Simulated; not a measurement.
# BH7SSi2: a spread of methods and bases, part 2 of 2

Gaussian basis; the settings change from run to run. The steps go on from the part before.

**7. wB97/cc-pVDZ**

File in.yaml:

```yaml
crystal:
  periodic: [false, false, false]
  atoms:
    - {symbol: B, position_ang: [-0.989390, 0.384417, -0.245277]}
    - {symbol: Si, position_ang: [1.040506, 0.808239, -0.320738]}
    - {symbol: S, position_ang: [2.032399, -0.559212, 0.998394]}
    - {symbol: Si, position_ang: [0.015846, -1.195541, 0.648566]}
    - {symbol: H, position_ang: [-0.835821, 0.959010, -1.304956]}
    - {symbol: H, position_ang: [-1.467036, 1.050992, 0.627513]}
    - {symbol: H, position_ang: [1.079687, 2.205576, 0.158497]}
    - {symbol: H, position_ang: [1.581500, 0.688039, -1.694227]}
    - {symbol: H, position_ang: [-0.004446, -2.413602, -0.193762]}
    - {symbol: H, position_ang: [-1.632333, -0.601403, -0.548158]}
    - {symbol: H, position_ang: [-0.755613, -1.383516, 1.894848]}
basis:
  gaussian: {orbitals: cc-pVDZ}
hamiltonian: {xc: {name: wB97}}
output: {forces: true}
```

Command:

```bash
$ dft run in.yaml --threads 4 --pin off --events-out ev --progress --plain --max-ram 10444MiB
```

Output:

```text
Functional definition: wB97
  name "wB97"
  cite "Chai & Head-Gordon, J. Chem. Phys. 128, 084106 (2008) doi:10.1063/1.2834918"
  cite "Becke, J. Chem. Phys. 107, 8554 (1997) doi:10.1063/1.475007"
  parameter omega = 0.4/bohr
  parameter cx1 = 1.13116
  parameter cx2 = -2.74915
  parameter cx3 = 12.0900
  parameter cx4 = -5.71642
  parameter css1 = -2.55352
  parameter css2 = 11.8926
  parameter css3 = -26.9452
  parameter css4 = 17.0927
  parameter cos1 = 3.99051
  parameter cos2 = -17.0066
  parameter cos3 = 1.07292
  parameter cos4 = 8.88211
  # The coefficients of nought are those of the uniform gas.
  exchange = spin_sum(e_x_unif_sr(omega)*poly(b97_u_x, 1, cx1, cx2, cx3, cx4)) + exact_x_lr(omega)
  correlation = spin_sum(e_c_pw_same_spin*poly(b97_u_same, 1, css1, css2, css3, css4))
      + integral(e_c_pw_opposite_spin*poly(b97_u_opposite, 1, cos1, cos2, cos3, cos4))
1287 factors; their error is unknown
457 factors; integrals over basis functions are off by at most 2.3e-5 eV
mean field evaluation 1: about -27378.9973 eV, gradient 2.0e1 eV
mean field evaluation 2: about -27380.1022 eV, gradient 9.0e0 eV
mean field evaluation 4: about -27380.3644 eV, gradient 6.0e-1 eV
mean field evaluation 8: about -27380.3317 eV, gradient 1.3e-2 eV
mean field -27380.33171902 eV, -1006.2086316185 hartree, gradient 4.2e-5 eV, S^2 0.000000; 0 other end points of the search recorded, 0 dependent functions left out
the calculation of the forces begins
reference -27380.33170868 eV, -1006.2086312384 hartree; 28, 28 occupied and 75, 75 virtual orbitals, 1287 factors
Total energy: -27380.33170868 eV, -1006.2086312384 hartree
Atom 0 at    -0.989390     0.384417    -0.245277 Å, force     0.004094     0.005621     0.014806 eV/Å
Atom 1 at     1.040506     0.808239    -0.320738 Å, force     0.008040     0.122459    -0.092703 eV/Å
Atom 2 at     2.032399    -0.559212     0.998394 Å, force     0.321166    -0.074458     0.184971 eV/Å
Atom 3 at     0.015846    -1.195541     0.648566 Å, force    -0.109059    -0.107411     0.018381 eV/Å
Atom 4 at    -0.835821     0.959010    -1.304956 Å, force     0.003993     0.093871    -0.196416 eV/Å
Atom 5 at    -1.467036     1.050992     0.627513 Å, force    -0.108623     0.153267     0.201760 eV/Å
Atom 6 at     1.079687     2.205576     0.158497 Å, force    -0.006163     0.159456     0.082962 eV/Å
Atom 7 at     1.581500     0.688039    -1.694227 Å, force     0.074320    -0.049147    -0.173158 eV/Å
Atom 8 at    -0.004446    -2.413602    -0.193762 Å, force     0.024742    -0.146268    -0.126155 eV/Å
Atom 9 at    -1.632333    -0.601403    -0.548158 Å, force    -0.126934    -0.161457    -0.072731 eV/Å
Atom 10 at    -0.755613    -1.383516     1.894848 Å, force    -0.085576     0.004068     0.158284 eV/Å
Dipole moment:    -0.053673    -0.036365    -0.131306 e Å
```

Wall time 1.1 s (4 threads of AMD EPYC 9R45, shared host); peak memory 0.26 GiB.

Largest force 0.378 eV/Å, dipole 0.70 D.

**8. r2SCAN50/cc-pVTZ**

Set apart from the defaults: multiplicity 3, a grid of angular degree 23, the search for lower states set to light.

Edit in.yaml of step 7 so:

```diff
@@ -15,4 +15,6 @@
 basis:
-  gaussian: {orbitals: cc-pVDZ}
-hamiltonian: {xc: {name: wB97}}
+  gaussian: {orbitals: cc-pVTZ, final_grid: {core_spheres: 8, valence_spheres: 7, degree: 23}}
+magnetization: {spin_polarized: true, initial_magnetization: 2}
+hamiltonian: {xc: {name: r2SCAN50}}
+scf: {lower_state_search: light}
 output: {forces: true}
```

The command is unchanged.

Output:

```text
Functional definition: r2SCAN50
  name "r2SCAN50"
  cite "Bursch, Neugebauer, Ehlert & Grimme, J. Chem. Phys. 156, 134105 (2022) doi:10.1063/5.0086040"
  cite "Furness, Kaplan, Ning, Perdew & Sun, J. Phys. Chem. Lett. 11, 8208 (2020) doi:10.1021/acs.jpclett.0c02405"
  cite "Furness, Kaplan, Ning, Perdew & Sun, J. Phys. Chem. Lett. 11, 9248 (2020) doi:10.1021/acs.jpclett.0c03077"
  parent r2scan
  parameter a = 0.5
  parameter k0 = 0.174
  parameter k1 = 0.065
  parameter a1 = 4.9479
  exchange = (1 - a)*r2scan_x(k0 = k0, k1 = k1, a1 = a1) + a*exact_x
  correlation = r2scan_c
1603 factors; their error is unknown
mean field evaluation 1: about -27369.8285 eV, gradient 2.5e1 eV
mean field evaluation 2: about -27361.4623 eV, gradient 4.0e1 eV
mean field evaluation 4: about -27373.9756 eV, gradient 3.1e0 eV
mean field evaluation 8: about -27374.0915 eV, gradient 2.5e-1 eV
mean field evaluation 16: about -27374.3017 eV, gradient 2.5e-2 eV
mean field evaluation 32: about -27374.3019 eV, gradient 6.7e-4 eV
mean field evaluation 64: about -27374.1898 eV, gradient 6.5e-1 eV
mean field -27374.30190847 eV, -1005.9870401679 hartree, gradient 1.8e-7 eV, S^2 2.013698; 6 other end points of the search recorded, 0 dependent functions left out
the calculation of the forces begins
reference -27374.30191729 eV, -1005.9870404921 hartree; 29, 27 occupied and 201, 203 virtual orbitals, 1603 factors
Total energy: -27374.30191729 eV, -1005.9870404921 hartree
Atom 0 at    -0.989390     0.384417    -0.245277 Å, force     0.250322    -0.060135     0.073894 eV/Å
Atom 1 at     1.040506     0.808239    -0.320738 Å, force    -0.888976     2.808652    -1.838662 eV/Å
Atom 2 at     2.032399    -0.559212     0.998394 Å, force     2.457198    -0.570852     1.338297 eV/Å
Atom 3 at     0.015846    -1.195541     0.648566 Å, force    -3.128588    -1.590710     0.223379 eV/Å
Atom 4 at    -0.835821     0.959010    -1.304956 Å, force    -0.113335     0.303027    -0.276017 eV/Å
Atom 5 at    -1.467036     1.050992     0.627513 Å, force     0.193919    -0.127919    -0.059882 eV/Å
Atom 6 at     1.079687     2.205576     0.158497 Å, force     0.697399     0.378337    -0.058216 eV/Å
Atom 7 at     1.581500     0.688039    -1.694227 Å, force     0.370504    -0.139229     0.101450 eV/Å
Atom 8 at    -0.004446    -2.413602    -0.193762 Å, force     0.356495    -0.164930     0.109126 eV/Å
Atom 9 at    -1.632333    -0.601403    -0.548158 Å, force    -0.375623    -0.223411    -0.021364 eV/Å
Atom 10 at    -0.755613    -1.383516     1.894848 Å, force     0.180686    -0.612831     0.407995 eV/Å
Dipole moment:     0.507361    -0.205196     0.110948 e Å
```

Run time: 13 s. Hardware: 4 threads of AMD EPYC 9R45, shared host; peak memory 1.2 GiB.

Largest force 3.517 eV/Å, dipole 2.68 D, ⟨S²⟩ 2.014.

**9. RPBE/cc-pVTZ-DK**

This run has charge +1, multiplicity 2, D3(BJ) with three-body dispersion.

Edit in.yaml of step 8 so:

```diff
@@ -15,6 +15,5 @@
 basis:
-  gaussian: {orbitals: cc-pVTZ, final_grid: {core_spheres: 8, valence_spheres: 7, degree: 23}}
-magnetization: {spin_polarized: true, initial_magnetization: 2}
-hamiltonian: {xc: {name: r2SCAN50}}
-scf: {lower_state_search: light}
-output: {forces: true}
+  gaussian: {orbitals: cc-pVTZ-DK}
+total_charge: 1
+magnetization: {spin_polarized: true, initial_magnetization: 1}
+hamiltonian: {xc: {name: RPBE}, dispersion: d3bjatm}
```

Same command.

Output:

```text
Functional definition: RPBE
  name "RPBE"
  cite "Hammer, Hansen & Nørskov, Phys. Rev. B 59, 7413 (1999) doi:10.1103/PhysRevB.59.7413"
  cite "Perdew, Burke & Ernzerhof, Phys. Rev. Lett. 77, 3865 (1996) doi:10.1103/PhysRevLett.77.3865"
  parameter kappa = 0.804
  parameter beta = 0.06672455060314922
  exchange = rpbe_x(kappa = kappa, mu = beta*pi^2/3)
  correlation = pbe_c(beta = beta)
1441 factors; their error is unknown
mean field evaluation 1: about -27424.6886 eV, gradient 3.9e1 eV
mean field evaluation 2: about -27390.5955 eV, gradient 7.1e1 eV
mean field evaluation 4: about -27433.0492 eV, gradient 1.4e1 eV
mean field evaluation 8: about -27434.5529 eV, gradient 1.3e-1 eV
mean field evaluation 16: about -27434.4841 eV, gradient 4.0e-3 eV
mean field evaluation 32: about -27434.0037 eV, gradient 4.7e0 eV
mean field -27434.48406759 eV, -1008.1986937227 hartree, gradient 6.6e-6 eV, S^2 0.753690; 5 other end points of the search recorded, 0 dependent functions left out
reference -27434.48411601 eV, -1008.1986955023 hartree; 28, 27 occupied and 202, 203 virtual orbitals, 1441 factors
Total energy: -27436.75760978 eV, -1008.2822448571 hartree
Relativity: scalar
```

Wall time 2.5 s (4 threads of AMD EPYC 9R45, shared host); peak memory 0.48 GiB.

⟨S²⟩ 0.754.

**10. SVWN5/def2-mTZVP**

Options: charge +1, multiplicity 2, restricted open-shell orbitals, density fitting with def2-universal-jkfit, high accuracy.

Edit in.yaml of step 9 so:

```diff
@@ -15,5 +15,7 @@
 basis:
-  gaussian: {orbitals: cc-pVTZ-DK}
+  gaussian: {orbitals: def2-mTZVP, fitting: {mean_field: def2-universal-jkfit}}
 total_charge: 1
-magnetization: {spin_polarized: true, initial_magnetization: 1}
-hamiltonian: {xc: {name: RPBE}, dispersion: d3bjatm}
+magnetization: {spin_polarized: false, initial_magnetization: 1}
+hamiltonian: {xc: {name: SVWN5}}
+accuracy: high
+output: {forces: true}
```

Launched as before.

Output:

```text
Functional definition: SVWN5
  name "SVWN5"
  cite "Dirac, Proc. Camb. Phil. Soc. 26, 376 (1930) doi:10.1017/S0305004100016108"
  cite "Slater, Phys. Rev. 81, 385 (1951) doi:10.1103/PhysRev.81.385"
  cite "Vosko, Wilk & Nusair, Can. J. Phys. 58, 1200 (1980) doi:10.1139/p80-159"
  exchange = slater_x
  correlation = vwn5_c
585 factors; integrals over basis functions are off by at most 5.6e-1 eV
mean field evaluation 1: about -27252.0409 eV, gradient 6.0e1 eV
mean field evaluation 2: about -27252.0431 eV, gradient 6.0e1 eV
mean field evaluation 4: about -27258.5207 eV, gradient 3.4e1 eV
mean field evaluation 8: about -27263.2195 eV, gradient 7.2e-1 eV
mean field evaluation 16: about -27263.2221 eV, gradient 2.1e-3 eV
mean field evaluation 32: about -27259.7275 eV, gradient 1.6e1 eV
mean field evaluation 64: about -27261.1378 eV, gradient 5.7e0 eV
mean field -27263.22210886 eV, -1001.9049328250 hartree, gradient 9.6e-8 eV, S^2 0.750000; 8 other end points of the search recorded, 0 dependent functions left out
the calculation of the forces begins
reference -27263.22211344 eV, -1001.9049329932 hartree; 28, 27 occupied and 78, 79 virtual orbitals, 585 factors
Total energy: -27263.22211344 eV, -1001.9049329932 hartree
Atom 0 at    -0.989390     0.384417    -0.245277 Å, force     0.855513    -0.457715    -0.041307 eV/Å
Atom 1 at     1.040506     0.808239    -0.320738 Å, force    -1.251986     0.454613    -0.369417 eV/Å
Atom 2 at     2.032399    -0.559212     0.998394 Å, force     0.978830    -0.264531     0.486932 eV/Å
Atom 3 at     0.015846    -1.195541     0.648566 Å, force    -1.247868     0.462951    -0.375084 eV/Å
Atom 4 at    -0.835821     0.959010    -1.304956 Å, force    -0.076544    -0.005126    -0.144600 eV/Å
Atom 5 at    -1.467036     1.050992     0.627513 Å, force    -0.031447     0.172422     0.322235 eV/Å
Atom 6 at     1.079687     2.205576     0.158497 Å, force     0.216452     0.238401     0.290507 eV/Å
Atom 7 at     1.581500     0.688039    -1.694227 Å, force     0.292556    -0.252967    -0.237356 eV/Å
Atom 8 at    -0.004446    -2.413602    -0.193762 Å, force     0.284899    -0.268151    -0.229541 eV/Å
Atom 9 at    -1.632333    -0.601403    -0.548158 Å, force    -0.094329    -0.039586    -0.128118 eV/Å
Atom 10 at    -0.755613    -1.383516     1.894848 Å, force     0.073926    -0.040312     0.425750 eV/Å
Dipole moment:     0.015928    -0.059603    -0.106173 e Å
```

Run time: 1.3 s. Hardware: 4 threads of AMD EPYC 9R45, shared host; peak memory 0.26 GiB.

Largest force 1.383 eV/Å.

**11. The runs in one table**

| level | charge | multiplicity | geometry | functions | energy (eV) | time |
| --- | --- | --- | --- | --- | --- | --- |
| wB97/pcseg-2 | 0 | 1 | relaxed | 230 | -27382.398 | 0.8 s |
| SVWN5/ANO-RCC-VTZP | 0 | 1 | shaken | 230 | -27335.161 | 1.1 s |
| HSE06/pcseg-2 | 0 | 3 | relaxed | 230 | -27365.827 | 10 s |
| r2SCAN/cc-pVTZ-DK | 0 | 1 | relaxed | 230 | -27443.056 | 1.6 s |
| PBE0-DH/6-31++G** | 0 | 1 | relaxed | 130 | -27366.713 | 0.95 s |
| wB97/cc-pVDZ | 0 | 1 | relaxed | 103 | -27380.332 | 1.1 s |
| r2SCAN50/cc-pVTZ | 0 | 3 | relaxed | 230 | -27374.302 | 13 s |
| RPBE/cc-pVTZ-DK | 1 | 2 | relaxed | 230 | -27436.758 | 2.5 s |
| SVWN5/def2-mTZVP | 1 | 2 | relaxed | 106 | -27263.222 | 1.3 s |

**12. Results**

The summary covers parts 1 to 2.

```
                                         quantity                   value
                                             runs                       9
                                         quickest     wB97/pcseg-2, 0.8 s
                                          slowest  r2SCAN50/cc-pVTZ, 13 s
spread of total energies, same state and geometry                 76.3 eV
                  dipole, same state and geometry          0.56 to 0.70 D
```

In words: Run time spans a factor of 16, from wB97/pcseg-2 to r2SCAN50/cc-pVTZ. The jobs differ in tasks and options as well as level. Total energies at one charge and spin differ by 76 eV between levels, so only differences within one level mean anything. Some of these runs are scalar-relativistic and others not, which shifts the totals of all-electron atoms past neon by several eV an atom and more; core potentials, where a basis has them, take the core out of the total altogether. At the PBE0-D4/def2-TZVP geometry and in the same state, the sound runs without point charges leave forces up to 0.38 eV/Å (wB97/cc-pVDZ).
